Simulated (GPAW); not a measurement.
Runs of GPAW 26.7.0 on MnAu2. The structure is tetragonal, space group I4/mmm (No. 139). Conventional cell: a = 3.363 Å, b = 3.363 Å, c = 8.592 Å, α = 90.00°, β = 90.00°, γ = 90.00°. Au (site symmetry 4mm) has 5 Au at 2.58 to 2.93 Å and 4 Mn at 2.70 Å as nearest neighbours. Mn (site symmetry 4/mmm) has 10 Au at 2.70 to 3.01 Å as nearest neighbours. 

```tsv
level	potentials or basis	k mesh	smearing	maxiter	smearing order	other keys	mesh quality	gap on the mesh (eV)	pressure (GPa)	moment (μB)	largest force (eV/Å)
PBE	GPAW PAW data sets (gpaw-data 1.2.1), pw	11 × 11 × 11	fermi-dirac 0.05 eV	150	-	-	not flagged	none	(a)	(b)	2.28
PBEsol	PAW data sets generated in the run's folder for this functional, pw	6 × 6 × 6	methfessel-paxton 0.025 eV	60	1	several, not listed	coarse	none	3.3	3.93	2.21
revPBE	the program's PAW data sets (release 1.2.1) made for this functional, pw	11 × 11 × 11	fermi-dirac 0.05 eV	150	-	-	not flagged	none	14.0	4.01	2.34
BP86	PAW data sets generated in the run's folder for this functional, pw	11 × 11 × 11	fermi-dirac 0.05 eV	150	-	-	not flagged	none	11.7	3.97	2.24
```

Alike in all rows: task hyperfine couplings; spin collinear, ferromagnetic start; cell as given; cutoff (eV) 600.

Q: Estimate the missing entries.

A: (a) 10.9; (b) 3.99.

Caveats: some runs use coarse meshes; with these Cu and Au data sets, volumes or pressures lay over 1.5 % or 2 GPa off other programs in two to four cells of ten; the dipolar part lacks the spin inside other atoms' spheres; forces of over 1 eV/Å show positions far from the minimum, so gaps and moduli don't describe the material at rest; this smearing can pin the Fermi level at a band edge (some runs).

A k mesh can miss the band edges, and the runs leave out spin-orbit coupling on Au.

A gap of «none» marks a metal or a gap under the smearing width.

Timing: 4 timed runs behind this (inputs of 3 atoms) needed 2.3 to 10 min of wall time each, on one thread of Arm Neoverse V1. The hosts were shared with other jobs.
